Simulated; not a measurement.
# TiSi: energies, forces and stress near the listed structure, part 2 of 2

A set of self-consistent runs on TiSi under further strains and shifts, swapped elements, distortions that keep the symmetry, to map its energy surface near the listed cell.

DFT PBE, scalar-relativistic, plane waves, PAW. Earlier steps stand in the parts before.

**7. A distortion that keeps the symmetry**

What differs from the listed cell: strain xx, yy, zz, yz, xz, xy = -8.8, +0.5, -0.1, +0.0, +0.0, +0.0 %; atoms moved by 0.06 Å root mean square, at most 0.09 Å.

Contents of input.yaml:

```yaml
crystal:
  lattice:
    - [3.29903712, 0.0, 0.0]
    - [0.0, 6.52277208, 0.0]
    - [0.0, 0.0, 4.96777835]
  atoms:
    - { symbol: Ti, position: [0.0, 0.5, -0.0063591037] }
    - { symbol: Ti, position: [0.5, 0.5, 0.4942908374] }
    - { symbol: Ti, position: [0.5, 0.0, 0.5083134062] }
    - { symbol: Ti, position: [0.0, 0.0, 0.0014934343] }
    - { symbol: Si, position: [0.0, 0.7528488794, 0.6189217844] }
    - { symbol: Si, position: [0.0, 0.2471511206, 0.6189217844] }
    - { symbol: Si, position: [0.5, 0.2793869316, 0.0852089285] }
    - { symbol: Si, position: [0.5, 0.7206130684, 0.0852089285] }
basis:
  ecutwfc: 420
kpoints:
  mp_grid: { grid: [10, 6, 8] }
hamiltonian:
  xc: pbe
scf:
  occupations: { method: gaussian, width: 0.1 }
output:
  forces: true
  stress: true
  eigenvalues: true
  populations: true
  write_density: true
  write_potential: true
  elf: true
  volumetric_format: npy
```

The run is started by

```sh
dft run input.yaml --threads 1 --pin off --max-ram 2560MiB --backend cpu --events-out ev --progress --plain --runs-dir out
```

Standard output (excerpt; [...] marks lines left out):

```text
Warning: RAYON_NUM_THREADS=1 ignored (pool sized by the plan → 1); use --threads N
[...]
Pseudopotentials: kind: paw
Pseudopotential: Ti, paw, valence charge 12, recommended cutoff 420 eV (normal), Ti.paw
Pseudopotential: Si, paw, valence charge 4, recommended cutoff 420 eV (normal), Si.paw
Functional definition: PBE
[...]
Crystal: 8 atoms, lattice volume = 106.901 Å³
Basis set: ecut = 420 eV, 2103 PW (Γ), exchange–correlation on 48×90×72 points (8 copies of the dense FFT grid, shifted against one another)
Bands: 40, of which v1, the nominal top of the filled ones, is band 32 counted from 1 (31 counted from 0)
Symmetry: 4 space group operations
Space group: Pmm2 (ITA 25), of the structure as read, at distance tolerance 4.7e-5 Å
k-points: 120 of 480 (time reversal used)
[...]
  atom   1  Ti     0.00000000    -0.00000000    -0.51011247
  atom   2  Ti     0.00000000     0.00000000     1.21969251
  atom   3  Ti     0.00000000    -0.00000000    -0.97415033
  atom   4  Ti     0.00000000     0.00000000     1.55744042
  atom   5  Si     0.00000000    -0.29618617    -0.47534867
  atom   6  Si     0.00000000     0.29618617    -0.47534867
  atom   7  Si     0.00000000    -3.91789215    -0.17110870
  atom   8  Si     0.00000000     3.91789215    -0.17110870
[...]
--- Stress (GPa, compression-positive) ---
       44.691159      -0.000000      -0.000000
       -0.000000      54.826734       0.000000
       -0.000000       0.000000       9.466421
  P = ⅓ Tr σ = 36.3281 GPa (363.281 kbar)
--- Band table (eV; the first three rows and the last of 120) ---
[...]
--- Löwdin populations: 8 sites ---
  site symbol       q [e]
     0     Ti     11.8489
     1     Ti     11.6283
     2     Ti     11.6086
     3     Ti     11.6153
     4     Si      4.2214
     5     Si      4.2214
     6     Si      4.1466
     7     Si      4.1466
  spilling = 0.008796 (of n_electrons = 64.000000)
```

Wall time 55 s (1 thread of an x86-64 CPU, shared host); peak memory 0.73 GiB.

Per atom:

| atom | Löwdin electrons |
| --- | --- |
| Ti1 | 11.85 |
| Ti2 | 11.63 |
| Ti3 | 11.61 |
| Ti4 | 11.62 |
| Si5 | 4.22 |
| Si6 | 4.22 |
| Si7 | 4.15 |
| Si8 | 4.15 |

The Löwdin counts miss 0.56 of the 64 electrons, which the atomic orbitals do not span, so they are no charges.

Density in a lattice plane of the grid's cell (edges 6.52 and 4.97 Å, at 0.000 of the third edge), which holds Ti and Si.

Ten even steps from '0' (0.07 e/Å³) to '9' (10.23 e/Å³):
```
862000000036863000000026
220000000012321000000002
000000000000000000000000
000000000000000000000000
000000000000000000000000
000000000000000000000000
000000000000000000000000
000000000000000000000000
000000000000000000000000
000000000000000000000000
000000000000000000000000
000000000000000000000000
000000000000000000000000
320000000001210000000002
863000000026762000000036
984000000148984100000048
```
Columns run along the first of these edges and rows up along the second, over one cell in 24 and 16 even steps from the bottom left corner. Atoms in the plane (fractional): Ti at (0.50, 0.99), Ti at (0.00, 0.00), Si at (0.75, 0.62), Si at (0.25, 0.62).

ELF in the same plane.

Ten even steps from '0' (0.00) to '9' (0.80):
```
366224641265356214642266
763135652147774125653136
222467776312221367776422
236876567753235776567863
579963337997579973336997
679964646998689964646997
579963337997579973336997
568975458985458985457986
557876667765456776667875
666655445555455554455666
444332223344444332223344
111112222221112222221111
321012332111211123321012
874113541136763114531147
357314541266566214541375
027414641372027314641472
```
Columns run along the first of these edges and rows up along the second, over one cell in 24 and 16 even steps from the bottom left corner. Atoms in the plane (fractional): Ti at (0.50, 0.99), Ti at (0.00, 0.00), Si at (0.75, 0.62), Si at (0.25, 0.62).

Both are smooth fields of the valence electrons: close to the nuclei they are not physical.

The highest ELF values outside the cores: 0.84 beside Si, off the lines to its neighbours, 1.0 Å from Si; 0.49 between the atoms, 1.8 Å from Ti.

**8. Substitution of an element, cell strained: Si → Ge, first probe**

Against the listed cell: Ge takes all sites of Si, and lengths are scaled by 1.020 as a first guess of the size; strain xx, yy, zz, yz, xz, xy = +0.6, +0.6, +0.6, +0.0, +0.0, +0.0 %.

Contents of input.yaml:

```yaml
crystal:
  lattice:
    - [3.7138571878, 0.0, 0.0]
    - [0.0, 6.6640024497, 0.0]
    - [0.0, 0.0, 5.1047572678]
  atoms:
    - { symbol: Ti, position: [0.0, 0.5, 0.0] }
    - { symbol: Ti, position: [0.5, 0.5, 0.5] }
    - { symbol: Ti, position: [0.5, 0.0, 0.5] }
    - { symbol: Ti, position: [0.0, 0.0, 0.0] }
    - { symbol: Ge, position: [0.0, 0.766, 0.625] }
    - { symbol: Ge, position: [0.0, 0.234, 0.625] }
    - { symbol: Ge, position: [0.5, 0.288, 0.078] }
    - { symbol: Ge, position: [0.5, 0.712, 0.078] }
basis:
  ecutwfc: 420
kpoints:
  mp_grid: { grid: [6, 4, 4] }
hamiltonian:
  xc: pbe
scf:
  occupations: { method: gaussian, width: 0.1 }
output:
  forces: true
  stress: true
  eigenvalues: true
```

The run is started by

```sh
dft run input.yaml --threads 1 --pin off --max-ram 2560MiB --backend cpu --events-out ev --progress --plain --runs-dir out
```

Standard output (excerpt; [...] marks lines left out):

```text
Warning: RAYON_NUM_THREADS=1 ignored (pool sized by the plan → 1); use --threads N
[...]
[... 2 set-up lines as earlier in the session ...]
Pseudopotential: Ge, paw, valence charge 14, recommended cutoff 420 eV (normal), Ge.paw
[... 1 set-up line as earlier in the session ...]
[...]
Crystal: 8 atoms, lattice volume = 126.338 Å³
Basis set: ecut = 420 eV, 2491 PW (Γ), exchange–correlation on 50×90×72 points (8 copies of the dense FFT grid, shifted against one another)
Bands: 63, of which v1, the nominal top of the filled ones, is band 52 counted from 1 (51 counted from 0)
[... 1 set-up line as earlier in the session ...]
Space group: Pmm2 (ITA 25), of the structure as read, at distance tolerance 5.0e-5 Å
k-points: 36 of 96 (time reversal used)
[...]
SCF converged after 7 iterations
Free energy (F): -27179.492092 eV
[...]
E sigma→0 (E₀):  -27179.475575 eV
Entropy (-TS):   -0.033034 eV (-4.129 meV/atom)
Fermi energy:    14.019764 eV
[...]
--- Forces (eV/Å), atoms counted from 1 ---
  atom   1  Ti     0.00000000    -0.00000000    -0.40630580
  atom   2  Ti     0.00000000     0.00000000     1.75368468
  atom   3  Ti     0.00000000    -0.00000000    -0.52931247
  atom   4  Ti     0.00000000     0.00000000     2.26612689
  atom   5  Ge     0.00000000    -1.44177501    -1.52839565
  atom   6  Ge     0.00000000     1.44177501    -1.52839565
  atom   7  Ge     0.00000000    -3.57217402    -0.01373351
  atom   8  Ge     0.00000000     3.57217402    -0.01373351
[...]
--- Stress (GPa, compression-positive) ---
       14.755926      -0.000000      -0.000000
       -0.000000      24.571288       0.000000
       -0.000000       0.000000       6.702245
  P = ⅓ Tr σ = 15.3432 GPa (153.432 kbar)
--- Band table (eV; the first three rows and the last of 36) ---
[...]
```

It took 21 s on 1 thread of an x86-64 CPU, shared host; peak memory 0.62 GiB.

**9. Summary of results**

What follows sums up all 2 parts.

| step | case | energy (meV/atom) | pressure (GPa) | largest force (eV/Å) | gap on the mesh (eV) |
| --- | --- | --- | --- | --- | --- |
|  | listed cell, run earlier | 0 | 17.6 | 3.48 | 0.00 |
| 2 | a distortion of lower symmetry | -17.8 | 16.0 | 3.50 | 0.00 |
| 3 | a change within a subgroup | +83.2 | 25.2 | 3.84 | 0.00 |
| 4 | a change within the space group | +101.7 | 29.9 | 4.11 | 0.00 |
| 5 | a change within the space group | +2.7 | 23.8 | 4.20 | 0.00 |
| 7 | a distortion that keeps the symmetry | +166.2 | 36.3 | 3.92 | 0.00 |

Energies are counted from the listed cell, with the smearing taken to zero. A gap of 0.00 means none on the mesh at this level.

**Reading.** At the listed geometry the pressure is 17.6 GPa and the largest force 3.48 eV/Å: not this functional's equilibrium. Step 2 lies 17.8 meV/atom under the listed cell, so the listed cell is not the lowest arrangement at this level. The costliest is step 7, at 166 meV/atom. Among the distorted cells of the listed formula and level the largest force, 4.20 eV/Å, acts on Ti4 in step 5. The pressure is 36.3 GPa in the smallest cell and 16.0 GPa in the largest; between them shape and moved atoms count too. The distorted cells of the listed formula and level show no gap on the mesh.
